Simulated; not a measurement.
# S on Ni (Nickel) (100), part 3 of 4

This session takes Ni (Nickel) and sets out to cut and relax a (100) slab, then find where and how strongly S adsorbs.

DFT PBE+D3(BJ), scalar-relativistic, plane waves, PAW.

### Step 5. S at the bridge (Ni-Ni) site

Changes to input.yaml since step 4:

```diff
@@ -16,3 +16,3 @@
     - { symbol: Ni, position: [0.5, 0.0, 0.5958274598], spin: 0.83 }
-    - { symbol: S, position: [0.5, 0.0, 0.6844376855], spin: 2.0 }
+    - { symbol: S, position: [0.75, 0.25, 0.6705682589], spin: 2.0 }
 basis:
@@ -30,2 +30,6 @@
   populations: true
+  write_density: true
+  write_potential: true
+  elf: true
+  volumetric_format: npy
 magnetization:
```

Started as:

```console
$ dft run input.yaml --threads 4 --pin off --max-ram 10240MiB --backend cpu --events-out ev --progress --plain --runs-dir out
```

Standard output:

```text
Warning: RAYON_NUM_THREADS=4 ignored (pool sized by the plan → 4); use --threads N
Engine: dft, x86_64-unknown-linux-gnu
Pseudopotentials: kind: paw
Pseudopotential: Ni, paw, valence charge 18, recommended cutoff 420 eV (normal), Ni.paw
Pseudopotential: S, paw, valence charge 6, recommended cutoff 420 eV (normal), S.paw
Functional definition: PBE
  parameter kappa = 0.804
  parameter beta = 0.06672455060314922
  exchange = pbe_x(kappa = kappa, mu = beta*pi^2/3)
  correlation = pbe_c(beta = beta)
Crystal: 11 atoms, lattice volume = 314.014 Å³
Basis set: ecut = 420 eV, 6099 PW (Γ), exchange–correlation on 48×48×360 points (8 copies of the dense FFT grid, shifted against one another)
Bands: 118, of which v1, the nominal top of the filled ones, is band 93 counted from 1 (92 counted from 0)
Symmetry: 4 space group operations
k-points: 21 of 64
Non-local potential: Ni, projectors of the file, l = 0: 3, l = 1: 2, l = 2: 3, l = 3: 1
Non-local potential: S, projectors of the file, l = 0: 2, l = 1: 2, l = 2: 2
PAW form: soft (Blöchl's): semilocal exchange-correlation on the pseudo side does not see the compensation charge
PAW one-centre angular grid: Ni, 590 points (default); XC on 64 Gauss nodes
PAW one-centre angular grid: S, 110 points (default); XC on 64 Gauss nodes
Initial density: superposition of atomic densities (neutral atoms: chi_scale 0, normalization atom)
Starting moments: Σ|m| = 9.78 μB on 11 of 11 sites
Initial wavefunctions: pseudopotential atomic-orbital guess
Functional: x = pbe(κ = 0.804, μ = 0.2195149727645171), c = pbe(β = 0.06672455060314922)
SCF iter   1: F=—  HF=-59290.413383 eV  |F-HF|=—  |Δ(HF+E_count)|=         —  Δρ=3.04e-2 (↑1.48e-2 ↓3.04e-2)  dr2=1.18e1  dr2_m=6.74e-1  M=9.003 μB ∫|m|=9.404 μB  β_m=1.00  ethr=3.10e-3  p=-0.000 e·Å  D=-3.18e-6 V/Å  ΔV_dip=0.00 eV  dr2_dipole=3.48e-1  V_vac-E_F(+/−)=7.13/7.13 eV  ⟨swp⟩=9.6  Hψ=25088  notcnv=0  defer=264
Mixer restart at iter 1: flushing history
efield: sawtooth ramp at fractional position 0.9490 (placed from the atoms, in the widest stretch of the axis that holds none; the zero of the levels goes with the place), width 0.1000; the density the first Hamiltonian is built on has a dipole p = -0.000 e·Å; the dipole correction subtracts the counter field D = -3.18e-6 V/Å, which shifts the + side's vacuum level by +0.00 eV against the − side's; the planar-averaged density in the ramp window peaks in size at 9.2e-6 e/Å³
preconditioner: auto → LDOS  [metal: Δε(μ)=0.002 eV  Ē_g=7.908 eV  σ=0.100 eV  W_gap=0.01  n_scr=80 (ndim 8)  ℏωp=21.6 eV  f_vac=0.553  D(μ)=20.84/eV (n_scr^D=204)]
spin=Collinear: LDOS preconditioning applied to the charge; magnetization (m = ρ↑ − ρ↓) channel mixes plain (no charge-response kernel on spin).
SCF iter   2: F=—  HF=-59291.838029 eV  |F-HF|=—  |Δ(HF+E_count)|=    1.42e0  Δρ=1.31e-2 (↑1.31e-2 ↓1.19e-2)  dr2=2.26e0  dr2_m=2.17e-2  M=8.550 μB ∫|m|=9.324 μB  β_m=0.31  ethr=3.10e-3  p=-0.004 e·Å  D=-2.46e-3 V/Å  ΔV_dip=0.06 eV  dr2_dipole=1.13e-1  V_vac-E_F(+/−)=6.37/6.31 eV  ⟨swp⟩=2.1  Hψ=8026  notcnv=0  defer=622
density mixer auto → msr1: a metal under ldos (density of states about μ 3.33 of a free-electron gas's, 80 screened modes)
SCF iter   3: F=—  HF=-59295.779294 eV  |F-HF|=—  |Δ(HF+E_count)|=    3.94e0  Δρ=7.07e-3 (↑5.19e-3 ↓7.07e-3)  dr2=4.36e-1  dr2_m=1.65e-2  M=8.418 μB ∫|m|=9.238 μB  β_m=0.43  ethr=1.21e-3  p=-0.010 e·Å  D=-5.74e-3 V/Å  ΔV_dip=0.15 eV  dr2_dipole=3.37e-2  V_vac-E_F(+/−)=5.97/5.82 eV  ⟨swp⟩=2.6  Hψ=7732  notcnv=0  defer=620
SCF iter   4: F=—  HF=-59299.386453 eV  |F-HF|=—  |Δ(HF+E_count)|=    3.61e0  Δρ=7.06e-3 (↑3.39e-3 ↓7.06e-3)  dr2=1.98e-1  dr2_m=2.21e-2  M=8.101 μB ∫|m|=9.034 μB  β_m=0.72  ethr=2.34e-4  p=-0.020 e·Å  D=-1.13e-2 V/Å  ΔV_dip=0.29 eV  dr2_dipole=4.81e-3  V_vac-E_F(+/−)=5.63/5.34 eV  ⟨swp⟩=2.2  Hψ=8200  notcnv=0  defer=630
SCF iter   5: F=—  HF=-59300.631800 eV  |F-HF|=—  |Δ(HF+E_count)|=         —  Δρ=9.80e-3 (↑5.37e-3 ↓9.80e-3)  dr2=1.13e-1  dr2_m=1.43e-1  M=7.155 μB ∫|m|=8.094 μB  β_m=0.72  ethr=1.07e-4  p=-0.050 e·Å  D=-2.86e-2 V/Å  ΔV_dip=0.74 eV  dr2_dipole=4.11e-5  V_vac-E_F(+/−)=5.82/5.08 eV  ⟨swp⟩=2.1  Hψ=9303  notcnv=0  defer=631
SCF iter   6: F=—  HF=-59300.658364 eV  |F-HF|=—  |Δ(HF+E_count)|=   2.66e-2  Δρ=4.77e-3 (↑3.69e-3 ↓4.77e-3)  dr2=5.63e-2  dr2_m=3.26e-2  M=6.950 μB ∫|m|=7.853 μB  β_m=0.86  ethr=6.07e-5  p=-0.055 e·Å  D=-3.18e-2 V/Å  ΔV_dip=0.83 eV  dr2_dipole=2.72e-3  V_vac-E_F(+/−)=5.85/5.02 eV  ⟨swp⟩=2.0  Hψ=7712  notcnv=0  defer=633
SCF iter   7: F=—  HF=-59300.691940 eV  |F-HF|=—  |Δ(HF+E_count)|=   3.36e-2  Δρ=6.31e-3 (↑2.76e-3 ↓6.31e-3)  dr2=1.36e-1  dr2_m=1.44e-2  M=6.815 μB ∫|m|=7.701 μB  β_m=0.68  ethr=3.03e-5  p=-0.056 e·Å  D=-3.23e-2 V/Å  ΔV_dip=0.84 eV  dr2_dipole=5.83e-4  V_vac-E_F(+/−)=5.78/4.94 eV  ⟨swp⟩=2.2  Hψ=9197  notcnv=0  defer=638
SCF iter   8: F=—  HF=-59300.651241 eV  |F-HF|=—  |Δ(HF+E_count)|=   4.07e-2  Δρ=1.85e-3 (↑1.85e-3 ↓1.75e-3)  dr2=1.83e-2  dr2_m=2.55e-3  M=6.754 μB ∫|m|=7.633 μB  β_m=0.61  ethr=3.03e-5  p=-0.057 e·Å  D=-3.29e-2 V/Å  ΔV_dip=0.86 eV  dr2_dipole=8.12e-6  V_vac-E_F(+/−)=5.78/4.93 eV  ⟨swp⟩=2.8  Hψ=10038  notcnv=0  defer=638
SCF iter   9: F=—  HF=-59300.649254 eV  |F-HF|=—  |Δ(HF+E_count)|=   1.99e-3  Δρ=1.23e-3 (↑7.05e-4 ↓1.23e-3)  dr2=2.76e-3  dr2_m=1.84e-3  M=6.720 μB ∫|m|=7.602 μB  β_m=0.75  ethr=9.84e-6  p=-0.055 e·Å  D=-3.19e-2 V/Å  ΔV_dip=0.83 eV  dr2_dipole=2.02e-5  V_vac-E_F(+/−)=5.76/4.94 eV  ⟨swp⟩=2.9  Hψ=9055  notcnv=0  defer=638
SCF iter  10: F=—  HF=-59300.650539 eV  |F-HF|=—  |Δ(HF+E_count)|=   1.29e-3  Δρ=9.33e-4 (↑4.23e-4 ↓9.33e-4)  dr2=3.27e-3  dr2_m=3.42e-4  M=6.689 μB ∫|m|=7.570 μB  β_m=0.65  ethr=1.48e-6  p=-0.053 e·Å  D=-3.04e-2 V/Å  ΔV_dip=0.79 eV  dr2_dipole=5.91e-5  V_vac-E_F(+/−)=5.74/4.95 eV  ⟨swp⟩=2.7  Hψ=9452  notcnv=0  defer=637
SCF iter  11: F=—  HF=-59300.649797 eV  |F-HF|=—  |Δ(HF+E_count)|=   7.41e-4  Δρ=3.77e-4 (↑2.02e-4 ↓3.77e-4)  dr2=6.92e-4  dr2_m=7.77e-5  M=6.675 μB ∫|m|=7.554 μB  β_m=0.57  ethr=1.48e-6  p=-0.054 e·Å  D=-3.08e-2 V/Å  ΔV_dip=0.80 eV  dr2_dipole=1.18e-5  V_vac-E_F(+/−)=5.74/4.94 eV  ⟨swp⟩=2.0  Hψ=7338  notcnv=0  defer=637
SCF iter  12: F=—  HF=-59300.649650 eV  |F-HF|=—  |Δ(HF+E_count)|=   1.48e-4  Δρ=1.46e-4 (↑1.16e-4 ↓1.46e-4)  dr2=1.45e-4  dr2_m=3.20e-5  M=6.675 μB ∫|m|=7.552 μB  β_m=0.68  ethr=3.72e-7  p=-0.053 e·Å  D=-3.06e-2 V/Å  ΔV_dip=0.79 eV  dr2_dipole=1.76e-5  V_vac-E_F(+/−)=5.74/4.95 eV  ⟨swp⟩=2.0  Hψ=7059  notcnv=0  defer=637
SCF iter  13: F=—  HF=-59300.649810 eV  |F-HF|=—  |Δ(HF+E_count)|=   1.60e-4  Δρ=1.44e-4 (↑6.32e-5 ↓1.44e-4)  dr2=6.61e-5  dr2_m=1.89e-5  M=6.667 μB ∫|m|=7.542 μB  β_m=0.84  ethr=7.82e-8  p=-0.053 e·Å  D=-3.08e-2 V/Å  ΔV_dip=0.80 eV  dr2_dipole=1.68e-5  V_vac-E_F(+/−)=5.75/4.95 eV  ⟨swp⟩=2.6  Hψ=7252  notcnv=0  defer=637
SCF iter  14: F=—  HF=-59300.649877 eV  |F-HF|=—  |Δ(HF+E_count)|=   6.68e-5  Δρ=1.03e-4 (↑4.81e-5 ↓1.03e-4)  dr2=4.19e-5  dr2_m=3.09e-6  M=6.659 μB ∫|m|=7.533 μB  β_m=0.81  ethr=3.55e-8  p=-0.054 e·Å  D=-3.10e-2 V/Å  ΔV_dip=0.80 eV  dr2_dipole=3.69e-10  V_vac-E_F(+/−)=5.75/4.95 eV  ⟨swp⟩=2.4  Hψ=7204  notcnv=0  defer=637
SCF iter  15: F=—  HF=-59300.649886 eV  |F-HF|=—  |Δ(HF+E_count)|=   9.36e-6  Δρ=7.75e-5 (↑4.80e-5 ↓7.75e-5)  dr2=2.73e-5  dr2_m=1.10e-6  M=6.658 μB ∫|m|=7.532 μB  β_m=0.60  ethr=2.25e-8  p=-0.054 e·Å  D=-3.11e-2 V/Å  ΔV_dip=0.81 eV  dr2_dipole=1.06e-7  V_vac-E_F(+/−)=5.75/4.95 eV  ⟨swp⟩=2.0  Hψ=8256  notcnv=0  defer=638
SCF iter  16: F=—  HF=-59300.649880 eV  |F-HF|=—  |Δ(HF+E_count)|=   6.25e-6  Δρ=5.67e-5 (↑2.53e-5 ↓5.67e-5)  dr2=3.67e-5  dr2_m=1.12e-6  M=6.656 μB ∫|m|=7.529 μB  β_m=0.56  ethr=1.47e-8  p=-0.054 e·Å  D=-3.10e-2 V/Å  ΔV_dip=0.81 eV  dr2_dipole=5.50e-6  V_vac-E_F(+/−)=5.75/4.95 eV  ⟨swp⟩=3.1  Hψ=9908  notcnv=0  defer=638
SCF iter  17: F=-59300.649873 eV  HF=-59300.649879 eV  |F-HF|=5.86e-6  |Δ(HF+E_count)|=   7.35e-7  Δρ=2.30e-5 (↑9.65e-6 ↓2.30e-5)  dr2=5.49e-6  dr2_m=2.22e-7  M=6.656 μB ∫|m|=7.529 μB  ethr=1.21e-8  p=-0.054 e·Å  D=-3.10e-2 V/Å  ΔV_dip=0.81 eV  dr2_dipole=7.75e-7  V_vac-E_F(+/−)=5.75/4.95 eV  ⟨swp⟩=22.2  Hψ=50168  notcnv=0
SCF 1 converged in 17 iterations: F = -59300.649873 eV  dr2 = 5.49e-6
relax step   1: F+E_penalty+E_count = -59300.64987330 eV  Δ(F+E_penalty+E_count) = +0.000e0 eV  max|allowed force component| = 2.437e0 eV/Å  Δτ_max = 0.0000 Å  (17 SCF iters, dr2 threshold 2.25e-5 eV, accepted)
[... 19 lines left out ...]
relax step   2: F+E_penalty+E_count = -59300.92116330 eV  Δ(F+E_penalty+E_count) = -2.713e-1 eV  max|allowed force component| = 1.679e0 eV/Å  Δτ_max = 0.1158 Å  (10 SCF iters, dr2 threshold 1.00e-4 eV, accepted)
[... 28 lines left out ...]
relax step   4: F+E_penalty+E_count = -59301.04877995 eV  Δ(F+E_penalty+E_count) = -8.351e-3 eV  max|allowed force component| = 4.119e-1 eV/Å  Δτ_max = 0.0744 Å  (8 SCF iters, dr2 threshold 1.00e-4 eV, accepted)
[... 31 lines left out ...]
relax step   6: F+E_penalty+E_count = -59301.09257131 eV  Δ(F+E_penalty+E_count) = -3.130e-3 eV  max|allowed force component| = 8.059e-3 eV/Å  Δτ_max = 0.0182 Å  (11 SCF iters, dr2 threshold 2.77e-6 eV, accepted)
[... 10 lines left out ...]
relax step   7: F+E_penalty+E_count = -59301.09257281 eV  Δ(F+E_penalty+E_count) = -1.500e-6 eV  max|allowed force component| = 8.049e-3 eV/Å  Δτ_max = 0.0000 Å  (4 SCF iters, accepted)
WARN: The output density's exchange-correlation potential varies sharply where the density is thin. Do not read a vacuum level from v_tot or v_xc, or from such a field of the output density. On a cell that repeats whose density bears no net charge and no dipole along the vacuum's axis use v_es (v_loc + v_h of the components); under efield.dipole_correction with no amplitude use v_es + v_field, which holds any external_charges[].barrier, or the levels of the report's work_function block, which leave it out; under a non-zero efield.amplitude the vacuum is tilted and has no level; on a cell that repeats and bears such a dipole with no correction it is tilted too, and efield.dipole_correction with no amplitude gives each side of its ramp a level where efield: is served; in a cell that repeats whose density bears a net charge (total_charge, or a fill off its count) it is curved and has none; of a slab under crystal.periodic whose density bears no net charge use v_es, which has a level on each side, short of where the two are joined; of another it falls or rises all the way out and has none; of a slab beside external_charges read slab_vacuum_level instead, which it has where they leave it neutral. The grid or the basis barely resolves most such structure, and the values can differ between equally converged runs; as a rule a tighter scf.convergence.dr2_threshold does not remove it. Where the density itself ripples (under the LDA too) a higher basis.ecutwfc lessens it. The files hold the spikes' plane waves up to the density's cutoff. Files: v_tot_of_output_density and the like, and their columns of v_z.tsv (output.write_potential); v_xc_of_output_density and the like, and their columns of v_comp_z.tsv (output.write_potential_components). Measured: with its Gaussian average of σ = 0.25 Å subtracted twice, the exchange-correlation potential is over 0.1 eV at 266 of the grid points where the equally averaged density (valence and model cores) is under 1e-3 e/Å³, and 0.312 eV at the most among them, at an averaged density of 4.0e-9 e/Å³. The input density's (outcome.potential() and, of a run that writes arrays, v_tot and v_xc) is over 0.1 eV, so measured, at 2 points of its own thin density, 0.170 eV at the most. See output.write_potential in the manual, Limitations
SCF converged after 4 iterations
Magnetization: 5.9746 μB (95.9873 up, 90.0127 down)
Absolute magnetization: 6.7864 μB (∫|ρ↑−ρ↓|, with the PAW one-centre terms)
Spin contamination: 0.0806 ħ² per cell (⟨S²⟩ above its minimum at these occupations)
Per-site moments (μB) at R_I (Å): [(0.7537025150014146, 1.0145227052060737), (0.7537025150014138, 1.0145227052060737), (0.6960896878244944, 1.0145227052060737), (0.6960896878244931, 1.0145227052060737), (0.6900223185818253, 1.0114541297192945), (0.690022318581825, 1.0114541297192945), (0.6183641304336249, 1.011990323260573), (0.6183641304336255, 1.011990323260573), (0.3232313072585735, 0.8541677194082333), (0.3232313072585736, 0.8541677194082333), (0.08146211299415156, 0.8541677194082333)]
Free energy (F): -59301.092573 eV
Harris-Foulkes:  -59301.092573 eV  (|F-HF|=6.77e-9)
Internal energy: -59301.007525 eV  (E = F + TS)
E sigma→0 (E₀):  -59301.050049 eV
Entropy (-TS):   -0.085048 eV (-7.732 meV/atom)
Fermi energy:    3.662327 eV
Dipole field:    D = -0.015225 V/Å  (p = -0.026420 e·Å, saw-weighted, corrected)
Work function:   Φ+ = 5.3493 eV   Φ− = 4.9542 eV
Levels:          The Fermi level and band energies are counted from a zero that moves with the ramp; work functions are not
--- Per-component energies (eV) ---
  E_band       = -5464.144737
  E_kinetic    = 2929.200723
  E_local      = -508159.575876  (includes V_loc(G=0)·N_el)
  E_nonlocal   = 6394.049648
  E_hartree    = 249910.156064
  E_xc         = -941.672191
  E_vxc        = -1176.164524  (∫ρ·V_xc dr)
  E_paw        = -16904.505435  (= ΣΔE_a)
  E_vpaw       = -5269.737534  (= ΣTr[D̂ρ^β])
  E_aug_tail   = 0.005223  (compensation charges beyond the density's cutoff)
  E_efield     = 0.000201  (sawtooth field / dipole correction)
  E_vefield    = -2.228190  (∫n·V_field dr)
  E_ewald      = 207475.379277
  E_disp       = -4.045157  (pairwise vdW)
  E_smearing   = -0.085048  (= −TS)
  E_closure    = -0.000000  (closes the sum)
  Σ components = -59301.092573   (vs F -59301.092573, Δ=0.00e0)
--- Forces (eV/Å), atoms counted from 1 ---
  atom   1  Ni    -0.00558643    -0.00558643     0.15340398
  atom   2  Ni     0.00558643     0.00558643     0.15340398
  atom   3  Ni     0.02085365    -0.02085365    -0.15388719
  atom   4  Ni    -0.02085365     0.02085365    -0.15388719
  atom   5  Ni     0.00069347     0.00069347     0.00082129
  atom   6  Ni    -0.00069347    -0.00069347     0.00082129
  atom   7  Ni    -0.00014791     0.00014791     0.00645705
  atom   8  Ni     0.00014791    -0.00014791     0.00645705
  atom   9  Ni     0.00804935     0.00804935    -0.00515925
  atom  10  Ni    -0.00804935    -0.00804935    -0.00515925
  atom  11  S      0.00000000    -0.00000000    -0.00325084
  max |Σ_I F_I| component: 2.09e-5 eV/Å
--- Band table (eV; the first three rows and the last of 42) ---
[... 4 lines left out ...]
--- Relaxed structure (7 steps of the walk, 7 accepted, 0 SCFs on fresh bases) ---
  F+E_penalty+E_count = -59301.09257281 eV   max|allowed force component| = 8.049e-3 eV/Å
  atoms:
    - { symbol: Ni, position: [0.0, 0.5, 0.32747257319999995] }
    - { symbol: Ni, position: [0.5, 0.0, 0.32747257319999995] }
    - { symbol: Ni, position: [0.5, 0.5, 0.394473194] }
    - { symbol: Ni, position: [0.0, 0.0, 0.394473194] }
    - { symbol: Ni, position: [0.0007561625022749075, 0.500756162502275, 0.4620343848233443] }
    - { symbol: Ni, position: [0.49924383749772505, -0.0007561625022749076, 0.4620343848233443] }
    - { symbol: Ni, position: [0.49937596700507786, 0.5006240329949221, 0.5290602949018215] }
    - { symbol: Ni, position: [0.0006240329949221782, -0.0006240329949221782, 0.5290602949018215] }
    - { symbol: Ni, position: [0.007154506015612115, 0.5071545060156121, 0.5983305708127642] }
    - { symbol: Ni, position: [0.49284549398438793, -0.007154506015612114, 0.5983305708127642] }
    - { symbol: S, position: [0.7499999999999999, 0.25, 0.6614926490734105] }
--- Löwdin populations: 11 sites ---
  site symbol       q [e]    m [muB]
     0     Ni     17.8080     0.7486
     1     Ni     17.8080     0.7486
     2     Ni     17.7691     0.6842
     3     Ni     17.7691     0.6842
     4     Ni     17.7764     0.6794
     5     Ni     17.7764     0.6794
     6     Ni     17.7866     0.6111
     7     Ni     17.7866     0.6111
     8     Ni     17.6490     0.3070
     9     Ni     17.6490     0.3070
    10      S      6.2603     0.1811
  spilling = 0.011621 (of n_electrons = 186.000000)
```

It took 3.6 min on 4 threads of Intel Xeon 6975P-C (Granite Rapids), shared host; peak memory 1.8 GiB.

Relaxation path:

```
step  E - E(step 1) (eV/cell)  largest force component (eV/Å)
   1                   0.0000                          2.4369
   2                  -0.2713                          1.6790
   3                  -0.3906                          1.3386
   4                  -0.3989                          0.4119
   5                  -0.4396                          0.1709
   6                  -0.4427                          0.0081
   7                  -0.4427                          0.0080
```

Step 1 is the start.

Read from this run: work function 5.35 eV (top face), 4.95 eV (bottom face); dipole along +c -0.026 e·Å per cell.

Plane-averaged electrostatic potential energy of an electron across the slab, counted from the Fermi level:

z (Å), V (eV) and a bar:
```
     2.60       4.95 #############################
     2.88       4.95 #############################
     3.46       4.95 #############################
     3.75       4.95 #############################
     4.33       4.95 #############################
     4.61       4.95 #############################
     5.19       4.95 #############################
     5.48       4.94 #############################
     6.06       4.88 #############################
     6.34       4.79 #############################
     6.63       4.61 #############################
     7.21       3.46 ############################
     7.50       1.82 #########################
     8.08     -11.03 #########
     8.36     -17.07 #
     8.94     -10.91 #########
     9.23      -4.00 ##################
     9.81     -11.34 #########
    10.09     -17.21 #
    10.67     -11.39 ########
    10.96      -4.27 ##################
    11.25      -3.85 ##################
    11.82     -16.91 #
    12.11     -17.46 #
    12.69      -4.75 #################
    12.98      -3.75 ##################
    13.55     -16.72 ##
    13.84     -17.46 #
    14.42      -4.61 #################
    14.71      -2.53 ####################
    15.00      -8.48 ############
    15.57     -17.98 
    15.86     -13.92 #####
    16.44      -1.99 #####################
    16.73      -3.33 ###################
    17.30      -3.98 ##################
    17.59      -2.23 ####################
    18.17       3.79 ############################
    18.46       4.73 #############################
    19.03       5.25 ##############################
    19.32       5.31 ##############################
    19.61       5.33 ##############################
    20.19       5.35 ##############################
    20.48       5.35 ##############################
    21.05       5.35 ##############################
    21.34       5.35 ##############################
    21.92       5.35 ##############################
    22.21       5.35 ##############################
    22.78       5.35 ##############################
    23.07       5.35 ##############################
```

Per atom:

| atom | moment in the atom's sphere (μB) | Löwdin electrons |
| --- | --- | --- |
| Ni1 | 0.75 | 17.81 |
| Ni2 | 0.75 | 17.81 |
| Ni3 | 0.70 | 17.77 |
| Ni4 | 0.70 | 17.77 |
| Ni5 | 0.69 | 17.78 |
| Ni6 | 0.69 | 17.78 |
| Ni7 | 0.62 | 17.79 |
| Ni8 | 0.62 | 17.79 |
| Ni9 | 0.32 | 17.65 |
| Ni10 | 0.32 | 17.65 |
| S11 | 0.08 | 6.26 |

The Löwdin counts miss 2.16 of the 186 electrons, which the atomic orbitals do not span, so they are no charges.

Axes a, b and c in the maps are those of this run's conventional cell (a, b, c = 4.919, 4.919, 25.956 Å).

Density in a lattice plane of the grid's cell (edges 4.92 and 25.96 Å, at 0.250 of the third edge), which holds Ni and S.

Ten even steps from ' ' (0.00 e/Å³) to '@' (17.12 e/Å³):
```
            
            
            
            
            
            
            
  @@**  **@@
            
            
  ====  ====
            
  ....  ....
            
            
            
            
            
            
            
```
Columns run along the first of these edges and rows up along the second, over one cell in 6 and 20 even steps from the bottom left corner. Atoms in the plane (fractional): Ni at (0.75, 0.33), Ni at (0.25, 0.33), Ni at (0.75, 0.46), Ni at (0.25, 0.46), Ni at (0.76, 0.60), Ni at (0.24, 0.60), S at (0.50, 0.66).

ELF in the same plane.

Values, 12 rows by 6 columns:
```
0.00 0.00 0.00 0.00 0.00 0.00
0.00 0.00 0.00 0.00 0.00 0.00
0.00 0.00 0.05 0.13 0.05 0.00
0.04 0.21 0.83 0.02 0.83 0.21
0.30 0.31 0.30 0.27 0.30 0.31
0.32 0.19 0.19 0.33 0.19 0.19
0.29 0.24 0.24 0.29 0.24 0.24
0.25 0.41 0.41 0.24 0.41 0.41
0.08 0.07 0.06 0.07 0.06 0.07
0.00 0.00 0.00 0.00 0.00 0.00
0.00 0.00 0.00 0.00 0.00 0.00
0.00 0.00 0.00 0.00 0.00 0.00
```
Columns run along the first of these edges and rows up along the second, over one cell in 6 and 12 even steps from the bottom left corner. Atoms in the plane (fractional): Ni at (0.75, 0.33), Ni at (0.25, 0.33), Ni at (0.75, 0.46), Ni at (0.25, 0.46), Ni at (0.76, 0.60), Ni at (0.24, 0.60), S at (0.50, 0.66).

Both are smooth fields of the valence electrons: close to the nuclei they are not physical.

Spin density (up less down) in a lattice plane of the grid's cell (edges 4.92 and 25.96 Å, at 0.250 of the third edge), which holds Ni and S.

Values in e/Å³, 12 rows by 6 columns:
```
 0.00  0.00  0.00  0.00  0.00  0.00
 0.00  0.00  0.00  0.00  0.00  0.00
 0.00  0.00  0.00  0.00  0.00  0.00
 0.00  0.00  0.01  0.00  0.01  0.00
-0.01  0.11  0.11  0.00  0.11  0.11
-0.01  0.00  0.00 -0.01  0.00  0.00
-0.01 -0.01 -0.01 -0.01 -0.01 -0.01
-0.01  0.62  0.63 -0.01  0.63  0.62
 0.00  0.00  0.00  0.00  0.00  0.00
 0.00  0.00  0.00  0.00  0.00  0.00
 0.00  0.00  0.00  0.00  0.00  0.00
 0.00  0.00  0.00  0.00  0.00  0.00
```
Columns run along the first of these edges and rows up along the second, over one cell in 6 and 12 even steps from the bottom left corner. Atoms in the plane (fractional): Ni at (0.75, 0.33), Ni at (0.25, 0.33), Ni at (0.75, 0.46), Ni at (0.25, 0.46), Ni at (0.76, 0.60), Ni at (0.24, 0.60), S at (0.50, 0.66).

The highest ELF values outside the cores: 0.93 beside S, off the lines to its neighbours, 0.8 Å from S.

(Continued in part 4 of 4.)
